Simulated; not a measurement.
# Al8In7Sb17: the cost of one run

Method: DFT PBE, scalar-relativistic, plane waves, PAW.

2 further runs of the same task are left out: 2 set aside as unsound or not needed.

### Step 1. The system as given

It takes space group P-4m2 (No. 115, tetragonal). The conventional cell has a = 4.538 Å, b = 4.538 Å, c = 6.431 Å, α = 90.00°, β = 90.00°, γ = 90.00°. Al (site symmetry -4m2) is surrounded by 4 Sb at 2.72 Å. In (site symmetry -4m2) has 4 Sb at 2.85 Å as nearest neighbours. Sb (site symmetry 2mm) has 2 Al at 2.72 Å and 2 In at 2.85 Å as nearest neighbours.

As a file:

```
CELL_PARAMETERS angstrom
4.53832 0.00000 0.00000
0.00000 4.53832 0.00000
0.00000 0.00000 6.43071
ATOMIC_POSITIONS crystal
Al 0.00000 0.00000 0.00000
In 0.50000 0.50000 0.50000
Sb 0.00000 0.50000 0.23239
Sb 0.50000 0.00000 0.76761
```

It goes back to an entry of the Materials Project, which need not be the stable form.

This cell was relaxed beforehand with the same method: volume 33.11 Å³/atom, gap on the mesh 0.27 eV.

The host's static dielectric tensor, from an earlier linear-response run, has a mean of 17.66.

The perfect supercell (rows 0 -2 -1; 2 0 1; -2 0 1 in vectors of this cell) comes from an earlier run at this level (32 atoms, E(σ→0) -152835.5002 eV, gap 0.25 eV on its own mesh).

### Step 2. The defect cell

The atom at (0.250, 0.250, 0.500) of the supercell is replaced. The other atoms start on their ideal sites. Its neighbours are 4 Sb at 2.85 Å.

### Step 3. Charge state 0

input.yaml

```yaml
crystal:
  lattice:
    - [0.0, -9.0766373443, -6.430710872]
    - [9.0766373443, 0.0, 6.430710872]
    - [-9.0766373443, 0.0, 6.430710872]
  atoms:
    - { symbol: Al, position: [0.5, 0.0, 0.5] }
    - { symbol: Al, position: [1.0, 0.25, 0.75] }
    - { symbol: Al, position: [0.5, 0.25, 0.25] }
    - { symbol: Al, position: [0.5, 0.75, 0.75] }
    - { symbol: Al, position: [1.0, 0.0, 0.0] }
    - { symbol: Al, position: [1.0, 0.5, 0.5] }
    - { symbol: Al, position: [0.5, 0.5, 0.0] }
    - { symbol: Al, position: [1.0, 0.75, 0.25] }
    - { symbol: Sb, position: [0.25, 0.25, 0.5] }
    - { symbol: In, position: [0.75, 0.5, 0.75] }
    - { symbol: In, position: [0.25, 0.5, 0.25] }
    - { symbol: In, position: [0.25, 0.0, 0.75] }
    - { symbol: In, position: [0.75, 0.25, 0.0] }
    - { symbol: In, position: [0.75, 0.75, 0.5] }
    - { symbol: In, position: [0.25, 0.75, 0.0] }
    - { symbol: In, position: [0.75, 0.0, 0.25] }
    - { symbol: Sb, position: [0.25, 0.2411932669, 0.2411932669] }
    - { symbol: Sb, position: [0.75, 0.4911932669, 0.4911932669] }
    - { symbol: Sb, position: [0.25, 0.4911932669, 0.9911932669] }
    - { symbol: Sb, position: [0.25, 0.9911932669, 0.4911932669] }
    - { symbol: Sb, position: [0.75, 0.2411932669, 0.7411932669] }
    - { symbol: Sb, position: [0.75, 0.7411932669, 0.2411932669] }
    - { symbol: Sb, position: [0.25, 0.7411932669, 0.7411932669] }
    - { symbol: Sb, position: [0.75, 0.9911932669, 0.9911932669] }
    - { symbol: Sb, position: [0.5, 0.5088067331, 0.7588067331] }
    - { symbol: Sb, position: [1.0, 0.7588067331, 0.0088067331] }
    - { symbol: Sb, position: [0.5, 0.7588067331, 0.5088067331] }
    - { symbol: Sb, position: [0.5, 0.2588067331, 0.0088067331] }
    - { symbol: Sb, position: [1.0, 0.5088067331, 0.2588067331] }
    - { symbol: Sb, position: [1.0, 0.0088067331, 0.7588067331] }
    - { symbol: Sb, position: [0.5, 0.0088067331, 0.2588067331] }
    - { symbol: Sb, position: [1.0, 0.2588067331, 0.5088067331] }
  host:
    lattice:
      - [4.5383186722, 0.0, 0.0]
      - [0.0, 4.5383186722, 0.0]
      - [0.0, 0.0, 6.430710872]
    atoms:
      - { symbol: Al, position: [0.0, 0.0, 0.0] }
      - { symbol: In, position: [0.5, 0.5, 0.5] }
      - { symbol: Sb, position: [0.0, 0.5, 0.2323865338] }
      - { symbol: Sb, position: [0.5, 0.0, 0.7676134662] }
basis:
  ecutwfc: 420
  xc_grid: 2
kpoints:
  mp_grid: { grid: [1, 1, 1], shift: [0.0, 0.0, 0.0] }
hamiltonian:
  xc: pbe
scf:
  occupations: { method: gaussian, width: 0.02 }
output:
  forces: true
  stress: false
  eigenvalues: true
  charged_corrections:
    defect_position: [0.25, 0.25, 0.5]
    epsilon: [[18.0148, 0.0, 0.0], [0.0, 18.0148, 0.0], [0.0, 0.0, 16.9512]]
relax:
  adjacent_minimum: "off"
  f_tol: 0.025
  max_steps: 45
```

Started as:

```sh
$ dft run input.yaml --threads 4 --pin off --max-ram 10240MiB --backend cpu --events-out ev --progress --plain --runs-dir out
```

What time and memory should one allow on 4 threads of Arm Neoverse V2, shared host?

About 20 s, with a peak of 1.1 GiB.
